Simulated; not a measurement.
# Ti5C: one candidate of a structure search, part 2 of 2

Aim: relax a trial structure of Ti5C and see where it ends.

DFT PBE, scalar-relativistic, plane waves, PAW.

## (4) Spin check on a coarse mesh

input.yaml reads:

```yaml
crystal:
  lattice:
    - [0.0, 3.6221587793, 3.6221587793]
    - [3.6221587793, 0.0, 3.6221587793]
    - [3.6221587793, 3.6221587793, 0.0]
  atoms:
    - { symbol: Ti, position: [0.1222921477, 0.1222921477, 0.6331235569], spin: 1.0 }
    - { symbol: Ti, position: [0.1222921477, 0.6331235569, 0.1222921477], spin: 1.0 }
    - { symbol: Ti, position: [0.75, 0.75, 0.75], spin: 1.0 }
    - { symbol: Ti, position: [0.1222921477, 0.1222921477, 0.1222921477], spin: 1.0 }
    - { symbol: Ti, position: [0.6331235569, 0.1222921477, 0.1222921477], spin: 1.0 }
    - { symbol: C, position: [0.5, 0.5, 0.5] }
basis:
  ecutwfc: 420
kpoints:
  mp_grid: { grid: [4, 4, 4] }
hamiltonian:
  xc: pbe
scf:
  occupations: { method: gaussian, width: 0.1 }
  lower_state_search: "off"
output:
  forces: true
  stress: true
  eigenvalues: true
  populations: true
magnetization:
  spin_polarized: true
```

On the command line:

```console
dft run input.yaml --threads 1 --pin off --max-ram 2560MiB --backend cpu --events-out ev --progress --plain --runs-dir out
```

Output, cut to the lines that bear on the results:

```text
[...]
SCF converged after 25 iterations
Magnetization: 0.2351 μB (32.1176 up, 31.8824 down)
Absolute magnetization: 0.2368 μB (∫|ρ↑−ρ↓|, with the PAW one-centre terms)
Spin contamination: 0.0003 ħ² per cell (⟨S²⟩ above its minimum at these occupations)
Per-site moments (μB) at R_I (Å): [(0.03346022949130524, 1.0336297438481798), (0.03346022949130495, 1.0336297438481798), (0.029610878623495502, 1.2365131016760067), (0.033460229491304914, 1.0336297438481798), (0.033460229491305, 1.0336297438481798), (-0.00026393258704376205, 1.241392352114042)]
Free energy (F): -12742.571821 eV
[...]
E sigma→0 (E₀):  -12742.543804 eV
Entropy (-TS):   -0.056033 eV (-9.339 meV/atom)
Fermi energy:    12.696782 eV
[...]
--- Forces (eV/Å), atoms counted from 1 ---
  atom   1  Ti    -0.02431272    -0.02431272     0.02431272
  atom   2  Ti    -0.02431272     0.02431272    -0.02431272
  atom   3  Ti    -0.00000000     0.00000000     0.00000000
  atom   4  Ti     0.02431272     0.02431272     0.02431272
  atom   5  Ti     0.02431272    -0.02431272    -0.02431272
  atom   6  C     -0.00000000     0.00000000     0.00000000
[...]
--- Stress (GPa, compression-positive) ---
        0.231690       0.000000      -0.000000
       -0.000000       0.231690      -0.000000
       -0.000000      -0.000000       0.231690
  P = ⅓ Tr σ = 0.2317 GPa (2.317 kbar)
--- Band table (eV; the first three rows and the last of 16) ---
[...]
--- Löwdin populations: 6 sites ---
  site symbol       q [e]    m [muB]
     0     Ti     11.7849     0.0471
     1     Ti     11.7849     0.0471
     2     Ti     11.5634     0.0373
     3     Ti     11.7849     0.0471
     4     Ti     11.7849     0.0471
     5      C      4.8612    -0.0001
  spilling = 0.006813 (of n_electrons = 64.000000)
```

Run time: 31 s. Hardware: 1 thread of Intel Xeon at 2.50GHz (Skylake/Cascade Lake), shared host; peak memory 0.39 GiB.

Site by site:

| atom | moment in the atom's sphere (μB) | Löwdin electrons |
| --- | --- | --- |
| Ti1 | 0.03 | 11.78 |
| Ti2 | 0.03 | 11.78 |
| Ti3 | 0.03 | 11.56 |
| Ti4 | 0.03 | 11.78 |
| Ti5 | 0.03 | 11.78 |
| C6 | 0.00 | 4.86 |

The Löwdin counts miss 0.44 of the 64 electrons, which the atomic orbitals do not span, so they are no charges.

The same cell is solved with trial moments on Ti. The largest site moment that stays is 0.03 μB and the cell's total 0.24 μB. The workflow keeps spin only above 0.25 μB on a site, so the next run goes without spin.

## (5) Full relaxation

The end of the coarse run is made exact in the group found at a tolerance of 0.06 Å and reduced to its primitive cell.

input.yaml reads:

```yaml
crystal:
  lattice:
    - [0.0, 3.6221587793, 3.6221587793]
    - [3.6221587793, 0.0, 3.6221587793]
    - [3.6221587793, 3.6221587793, 0.0]
  atoms:
    - { symbol: Ti, position: [0.1222921477, 0.1222921477, 0.6331235569] }
    - { symbol: Ti, position: [0.1222921477, 0.6331235569, 0.1222921477] }
    - { symbol: Ti, position: [0.75, 0.75, 0.75] }
    - { symbol: Ti, position: [0.1222921477, 0.1222921477, 0.1222921477] }
    - { symbol: Ti, position: [0.6331235569, 0.1222921477, 0.1222921477] }
    - { symbol: C, position: [0.5, 0.5, 0.5] }
basis:
  ecutwfc: 420
kpoints:
  mp_grid: { grid: [10, 10, 10] }
hamiltonian:
  xc: pbe
scf:
  occupations: { method: gaussian, width: 0.1 }
output:
  forces: true
  stress: true
  eigenvalues: true
  write_density: true
  write_potential: true
  elf: true
  volumetric_format: npy
relax:
  adjacent_minimum: "off"
  f_tol: 0.01
  max_steps: 80
  cell: { stress_tol: 0.05 }
```

On the command line:

```console
dft run input.yaml --threads 1 --pin off --max-ram 2560MiB --backend cpu --events-out ev --progress --plain --runs-dir out
```

Output, cut to the lines that bear on the results:

```text
Warning: RAYON_NUM_THREADS=1 ignored (pool sized by the plan → 1); use --threads N
[...]
[... 4 set-up lines as earlier in the session ...]
[...]
Crystal: 6 atoms, lattice volume = 95.046 Å³
Basis set: ecut = 420 eV, 1837 PW (Γ), exchange–correlation on 72×72×72 points (8 copies of the dense FFT grid, shifted against one another)
Bands: 39, of which v1, the nominal top of the filled ones, is band 32 counted from 1 (31 counted from 0)
[... 1 set-up line as earlier in the session ...]
Space group: F-43m (ITA 216), of the structure as read, at distance tolerance 4.6e-5 Å
k-points: 47 of 1000 (time reversal used)
[...]
  P = ⅓ Tr σ = 0.0052 GPa (0.052 kbar)
--- Band table (eV; the first three rows and the last of 47) ---
[...]
--- Relaxed structure (3 steps of the walk, 3 accepted, 1 SCFs on fresh bases) ---
  F+E_penalty+E_count = -12742.57341332 eV   max|allowed force component| = 6.999e-4 eV/Å   (the final SCF, on the basis selected at the relaxed cell)
  cell:  # Å, volume = 95.7618 Å³
    - [1.6878419858966642e-34, 3.631233465481323, 3.631233465481323]
    - [3.631233465481323, -7.037982620437032e-34, 3.631233465481323]
    - [3.631233465481323, 3.631233465481323, -3.5667604230269123e-34]
  atoms:
    - { symbol: Ti, position: [0.12249811762234934, 0.12249811762234934, 0.632505647132952] }
    - { symbol: Ti, position: [0.12249811762234936, 0.632505647132952, 0.12249811762234936] }
    - { symbol: Ti, position: [0.7500000000000001, 0.7500000000000001, 0.7500000000000001] }
    - { symbol: Ti, position: [0.12249811762234934, 0.12249811762234934, 0.12249811762234934] }
    - { symbol: Ti, position: [0.632505647132952, 0.12249811762234936, 0.12249811762234936] }
    - { symbol: C, position: [0.5, 0.5, 0.5] }
```

It took 2.2 min on 1 thread of Intel Xeon at 2.50GHz (Skylake/Cascade Lake), shared host; peak memory 0.46 GiB.

Step by step:

```
step  E - E(step 1) (eV/cell)  largest force component (eV/Å)  pressure (GPa)  volume (Å³)
   1                   0.0000                          0.0458            0.64        95.05
   2                  -0.0015                          0.0197            0.11        95.65
   3                  -0.0015                          0.0007            0.00        95.76
   4                  -0.0018                          0.0007            0.01        95.76
```

Step 1 is the start. Step 4 repeats the geometry before it on a plane-wave basis chosen anew for that cell, so its energy need not be comparable with the rows above.

Lengths and angles in the start's conventional setting:

|  | before | after | change |
| --- | --- | --- | --- |
| a (Å) | 7.244 | 7.262 | +0.3 % |
| b (Å) | 7.244 | 7.262 | +0.3 % |
| c (Å) | 7.244 | 7.262 | +0.3 % |
| volume (Å³/atom) | 15.84 | 15.96 | +0.8 % |
| shortest distance (Å) | 2.506 | 2.516 | +0.4 % |
| space group (0.01 Å) | F-43m | F-43m | same |

The run keeps the 24 symmetry operations of the start, so it could not have lowered the symmetry.

The maps below are laid out on this run's own conventional cell (a, b, c = 7.262, 7.262, 7.262 Å).

Density in a lattice plane of the grid's cell (edges 7.26 and 7.26 Å, at 0.122 of the third edge), which holds Ti.

Ten even steps from '0' (0.11 e/Å³) to '9' (9.43 e/Å³):
```
013431000000000000000000
038972000000000000000000
038972000000000000000000
013420000000000000000000
000000000000000000000000
000000002431000000000000
000000027983000000000000
000000027983000000000000
000000013431000000000000
000000000000000000000000
000000000000013431000000
000000000000038972000000
000000000000038972000000
000000000000013420000000
000000000000000000000000
000000000000000000002431
000000000000000000027983
000000000000000000027983
000000000000000000013431
000000000000000000000000
```
Columns run along the first of these edges and rows up along the second, over one cell in 24 and 20 even steps from the bottom left corner. Atoms in the plane (fractional): Ti at (0.38, 0.62), Ti at (0.88, 0.12), Ti at (0.12, 0.88), Ti at (0.62, 0.38).

ELF in the same plane.

Values, 12 rows by 12 columns:
```
0.23 0.51 0.56 0.14 0.23 0.49 0.63 0.46 0.21 0.32 0.62 0.65
0.19 0.56 0.57 0.18 0.24 0.23 0.31 0.21 0.06 0.13 0.33 0.62
0.13 0.15 0.18 0.23 0.18 0.14 0.13 0.32 0.13 0.32 0.13 0.32
0.31 0.23 0.24 0.18 0.57 0.56 0.19 0.62 0.33 0.13 0.06 0.21
0.63 0.49 0.23 0.15 0.56 0.51 0.23 0.65 0.62 0.32 0.21 0.46
0.76 0.63 0.31 0.13 0.19 0.23 0.18 0.23 0.19 0.13 0.31 0.63
0.63 0.46 0.21 0.32 0.62 0.65 0.23 0.51 0.56 0.14 0.23 0.49
0.31 0.21 0.06 0.13 0.33 0.62 0.19 0.56 0.57 0.18 0.24 0.23
0.13 0.32 0.13 0.32 0.13 0.32 0.13 0.15 0.18 0.23 0.18 0.14
0.19 0.62 0.33 0.13 0.06 0.21 0.31 0.23 0.24 0.18 0.57 0.56
0.23 0.65 0.62 0.32 0.21 0.46 0.63 0.49 0.23 0.15 0.56 0.51
0.18 0.23 0.19 0.13 0.31 0.63 0.76 0.63 0.31 0.13 0.19 0.23
```
Columns run along the first of these edges and rows up along the second, over one cell in 12 and 12 even steps from the bottom left corner. Atoms in the plane (fractional): Ti at (0.38, 0.62), Ti at (0.88, 0.12), Ti at (0.12, 0.88), Ti at (0.62, 0.38).

Both are smooth fields of the valence electrons: close to the nuclei they are not physical.

The highest ELF values outside the cores: 0.82 in the shell around C, 0.7 Å from C; 0.77 between the atoms, 1.7 Å from Ti.

## (6) What came out

What follows sums up all 2 parts. Changes of volume or cell count from the first structure of part 1.

```
                              quantity                                                                      value
symmetry at the end (tolerance 0.05 Å)                                                space group F-43m (No. 216)
                     conventional cell  a = 7.262 Å, b = 7.262 Å, c = 7.262 Å, α = 90.00°, β = 90.00°, γ = 90.00°
                                volume                                                              15.96 Å³/atom
              energy over the elements                                                              +1.12 eV/atom
                       gap on the mesh                                                               none (metal)
```

**Reading.** The space group F-43m (No. 216) is kept, and the volume per atom grows by 10.9 % from the first guess. The formation energy is positive, so the separate elements lie lower. No finished test with a distortion of lower symmetry is shown, so the end may be a saddle point. Other magnetic orders were not searched.
